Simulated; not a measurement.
# GaH6OSbSi: trial inputs and their diagnosis

3 inputs were typed for GaH6OSbSi. Each is run as it stands; the log then has to tell whether the result can be used.

The runs use an electronic-structure code, Gaussian basis; the settings change from run to run.

## (1) The molecule

The geometry comes from an earlier relaxation with PBE0-D4 in a triple-zeta def2 set; it is a stationary point, not always the lowest conformer. Sb takes a core potential in def2 sets; no spin-orbit term is included.

SMILES `[SiH3][GaH][O][SbH2]`, 10 atoms, charge 0, spin multiplicity 1.

Atoms are counted from 1 here; the program's logs count them from 0.

Bond lengths: Si1–Ga2 2.416 Å, Si1–H5 1.489 Å, Si1–H6 1.488 Å, Si1–H7 1.489 Å, Ga2–O3 1.792 Å, Ga2–H8 1.568 Å, O3–Sb4 1.954 Å, Sb4–H9 1.724 Å, Sb4–H10 1.727 Å. Angles: Ga2–Si1–H5 110.6°, Ga2–Si1–H6 111.1°, Ga2–Si1–H7 110.5°, H5–Si1–H6 108.3°, H5–Si1–H7 108.0°, H6–Si1–H7 108.3°, Si1–Ga2–O3 117.1°, Si1–Ga2–H8 130.2°, O3–Ga2–H8 112.6°, Ga2–O3–Sb4 129.8°, O3–Sb4–H9 96.8°, O3–Sb4–H10 96.9°, H9–Sb4–H10 89.3°.

## (2) Try 1

in.yaml reads:

```yaml
crystal:
  periodic: [false, false, false]
  atoms:
    - {symbol: Si, position_ang: [-1.246873, 0.635133, -0.827123]}
    - {symbol: Ga, position_ang: [-0.305661, -1.365346, -0.035214]}
    - {symbol: O, position_ang: [1.200272, -1.483923, 0.901759]}
    - {symbol: Sb, position_ang: [2.461218, -0.164117, 0.998981]}
    - {symbol: H, position_ang: [-2.816767, 0.485627, -1.051762]}
    - {symbol: H, position_ang: [-1.062635, 1.857631, 0.323543]}
    - {symbol: H, position_ang: [-0.428667, 0.966430, -1.941969]}
    - {symbol: H, position_ang: [-1.108172, -2.858220, 0.204875]}
    - {symbol: H, position_ang: [1.597834, 0.848506, 2.111070]}
    - {symbol: H, position_ang: [2.059244, 1.015020, -0.257280]}
basis:
  gaussian: {orbitals: def2-TZVPD}
hamiltonian: {xc: {name: M06-2X}}
output: {forces: true}
```

Command:

```console
> dft run in.yaml --threads 4 --pin off --events-out ev --progress --plain --max-ram 10444MiB
```

Standard output:

```text
Error: YAML parse error: error: line 16 column 19: hamiltonian.xc: no functional is named "M06-2X"; the names, which are not case-sensitive, are SVWN5, SPW92, PBE, PBE0, PBEsol, revPBE, revPBE0, RPBE, rPW86-PBE, HSE06, wPBEh, LC-wPBE, HISS, HF, BLYP, B3LYP, B3LYP5, BHLYP, CAM-B3LYP, r2SCAN, r2SCANh, r2SCAN0, r2SCAN50, B97, wB97, wB97X, wB97X-V, B97M-V, wB97M-V, B2PLYP, B2GP-PLYP, PBE0-DH, PBE-QIDH
  --> <input>:16:19
   |
14 | basis:
15 |   gaussian: {orbitals: def2-TZVPD}
16 | hamiltonian: {xc: {name: M06-2X}}
   |                   ^ hamiltonian.xc: no functional is named "M06-2X"; the names, which are not case-sensitive, are SVWN5, SPW92, PBE, PBE0, PBEsol, revPBE, revPBE0, RPBE, rPW86-PBE, HSE06, wPBEh, LC-wPBE, HISS, HF, BLYP, B3LYP, B3LYP5, BHLYP, CAM-B3LYP, r2SCAN, r2SCANh, r2SCAN0, r2SCAN50, B97, wB97, wB97X, wB97X-V, B97M-V, wB97M-V, B2PLYP, B2GP-PLYP, PBE0-DH, PBE-QIDH
17 | output: {forces: true}
   |
```

Wall time 0.05 s (4 threads of Arm Neoverse V1, shared host).

What is wrong: Refused before any calculation. The method's name isn't one that the program takes here. Its coordinates are also moved off the relaxed structure (shortest distance 1.42 Å, against 1.49 Å), and have to be restored too. Fix: name a functional that the program knows.

## (3) Try 2

in.yaml reads:

```yaml
crystal:
  periodic: [false, false, false]
  atoms:
    - {symbol: Si, position_ang: [-1.275961, 0.610009, -0.785418]}
    - {symbol: Ga, position_ang: [-0.413968, -1.470005, 0.090100]}
    - {symbol: O, position_ang: [1.241509, -1.444261, 0.776771]}
    - {symbol: Sb, position_ang: [2.493407, 0.043948, 0.965185]}
    - {symbol: H, position_ang: [-2.719105, 0.475893, -1.127384]}
    - {symbol: H, position_ang: [-1.130420, 1.709406, 0.206862]}
    - {symbol: H, position_ang: [-0.544694, 0.998229, -2.023098]}
    - {symbol: H, position_ang: [-1.070755, -2.892146, 0.152025]}
    - {symbol: H, position_ang: [1.549139, 0.965632, 2.074008]}
    - {symbol: H, position_ang: [1.870838, 1.003294, -0.329050]}
basis:
  gaussian: {orbitals: x2c-TZVPPall, nuclear_model: gaussian, point_charges: [{charge: 0.50, position_ang: [5.244, 0.288, 0.350]}]}
magnetization: {spin_polarized: true, initial_magnetization: 2}
hamiltonian: {xc: {name: M06-2X}}
output: {forces: true}
```

Launched as before.

Standard output:

```text
Error: YAML parse error: error: line 17 column 19: hamiltonian.xc: no functional is named "M06-2X"; the names, which are not case-sensitive, are SVWN5, SPW92, PBE, PBE0, PBEsol, revPBE, revPBE0, RPBE, rPW86-PBE, HSE06, wPBEh, LC-wPBE, HISS, HF, BLYP, B3LYP, B3LYP5, BHLYP, CAM-B3LYP, r2SCAN, r2SCANh, r2SCAN0, r2SCAN50, B97, wB97, wB97X, wB97X-V, B97M-V, wB97M-V, B2PLYP, B2GP-PLYP, PBE0-DH, PBE-QIDH
  --> <input>:17:19
   |
15 |   gaussian: {orbitals: x2c-TZVPPall, nuclear_model: gaussian, point_charges: [{char…
16 | magnetization: {spin_polarized: true, initial_magnetization: 2}
17 | hamiltonian: {xc: {name: M06-2X}}
   |                   ^ hamiltonian.xc: no functional is named "M06-2X"; the names, which are not case-sensitive, are SVWN5, SPW92, PBE, PBE0, PBEsol, revPBE, revPBE0, RPBE, rPW86-PBE, HSE06, wPBEh, LC-wPBE, HISS, HF, BLYP, B3LYP, B3LYP5, BHLYP, CAM-B3LYP, r2SCAN, r2SCANh, r2SCAN0, r2SCAN50, B97, wB97, wB97X, wB97X-V, B97M-V, wB97M-V, B2PLYP, B2GP-PLYP, PBE0-DH, PBE-QIDH
18 | output: {forces: true}
   |
```

Wall time 0.05 s (4 threads of Arm Neoverse V1, shared host).

What is wrong: The program refused the input. The method's name isn't one that the program takes here. It also asks for charge 0 and multiplicity 3, another species or state than the molecule above. Fix: name a functional that the program knows, and remove the point charge, and set charge and spin to those of the species named.

## (4) Try 3

in.yaml reads:

```yaml
crystal:
  periodic: [false, false, false]
  atoms:
    - {symbol: Si, position_ang: [-0.893173, 0.366005, -0.471251]}
    - {symbol: Ga, position_ang: [-0.289778, -0.882003, 0.063070]}
    - {symbol: O, position_ang: [0.869056, -1.010983, 0.543740]}
    - {symbol: Sb, position_ang: [1.745385, 0.026369, 0.579111]}
    - {symbol: H, position_ang: [-1.631463, 0.333125, -0.676431]}
    - {symbol: H, position_ang: [-0.678252, 1.025644, 0.124117]}
    - {symbol: H, position_ang: [-0.381286, 0.698761, -1.213859]}
    - {symbol: H, position_ang: [-0.642453, -1.735288, 0.106417]}
    - {symbol: H, position_ang: [0.929483, 0.579379, 1.451806]}
    - {symbol: H, position_ang: [1.122503, 0.702306, -0.230335]}
basis:
  gaussian: {orbitals: def2-TZVPD, fitting: {mean_field: def2-universal-jkfit}}
magnetization: {spin_polarized: true, initial_magnetization: 2}
hamiltonian: {xc: {name: wPBEh}}
scf: {lower_state_search: full}
output: {forces: true}
```

The command is unchanged.

Standard output, shortened:

```text
Functional definition: wPBEh
  name "wPBEh"
  cite "Heyd, Scuseria & Ernzerhof, J. Chem. Phys. 118, 8207 (2003) doi:10.1063/1.1564060"
  cite "Krukau, Vydrov, Izmaylov & Scuseria, J. Chem. Phys. 125, 224106 (2006) doi:10.1063/1.2404663"
  cite "Heyd & Scuseria, J. Chem. Phys. 120, 7274 (2004) doi:10.1063/1.1668634"
  cite "Ernzerhof & Perdew, J. Chem. Phys. 109, 3313 (1998) doi:10.1063/1.476928"
  cite "Perdew, Burke & Ernzerhof, Phys. Rev. Lett. 77, 3865 (1996) doi:10.1103/PhysRevLett.77.3865"
  parent pbe
[...]
797 factors; integrals over basis functions are off by at most 8.7e-1 eV
797 factors; integrals over basis functions are off by at most 2.2e-7 eV
[...]
mean field -68839.10962475 eV, -2529.7906178853 hartree, gradient 2.9e-5 eV, S^2 2.004544; 8 other end points of the search recorded, 0 dependent functions left out
[...]
Atom 0 at    -0.893173     0.366005    -0.471251 Å, force    30.976191     1.237533     2.525160 eV/Å
Atom 1 at    -0.289778    -0.882003     0.063070 Å, force   -22.041212     2.723485    -7.328182 eV/Å
Atom 2 at     0.869056    -1.010983     0.543740 Å, force    11.499077   -60.681844    19.959518 eV/Å
Atom 3 at     1.745385     0.026369     0.579111 Å, force    70.039093    37.687832     9.689848 eV/Å
Atom 4 at    -1.631463     0.333125    -0.676431 Å, force   -81.381489    -3.322795   -22.399642 eV/Å
Atom 5 at    -0.678252     1.025644     0.124117 Å, force     9.319815    31.297944    28.643022 eV/Å
Atom 6 at    -0.381286     0.698761    -1.213859 Å, force    18.058373    11.903131   -27.786730 eV/Å
Atom 7 at    -0.642453    -1.735288     0.106417 Å, force   -19.388605   -41.190918     1.079513 eV/Å
Atom 8 at     0.929483     0.579379     1.451806 Å, force    -7.615936     7.532954    10.645079 eV/Å
Atom 9 at     1.122503     0.702306    -0.230335 Å, force    -9.465307    12.812677   -15.027586 eV/Å
Dipole moment:     0.003528    -0.041602    -0.043787 e Å
```

Wall time 73 s (4 threads of Arm Neoverse V1, shared host); peak memory 1.9 GiB.

Diagnosis: It ended without an error, which proves nothing about the input. The geometry is squeezed well below its size. The shortest distance is 0.77 Å (Si1–H5), against 1.49 Å in the relaxed molecule. It also asks for charge 0 and multiplicity 3, another species or state than the molecule above. Its energy is no property of the relaxed molecule. To mend it, use the relaxed coordinates, and set charge and spin to those of the species named.

## (5) Summary

| try | level | ended | cause | time |
| --- | --- | --- | --- | --- |
| 1 | M06-2X/def2-TZVPD | refused | the method's name isn't one that the program takes here | 0.05 s |
| 2 | M06-2X/x2c-TZVPPall | refused | the method's name isn't one that the program takes here | 0.05 s |
| 3 | wPBEh/def2-TZVPD | converged | the geometry is squeezed well below its size | 73 s |

In words: 2 refused, 1 converged. A refusal costs next to no computing time. The dangerous case is the input that converges on a wrong geometry, charge, spin, basis or grid: often only a look at the input shows it.
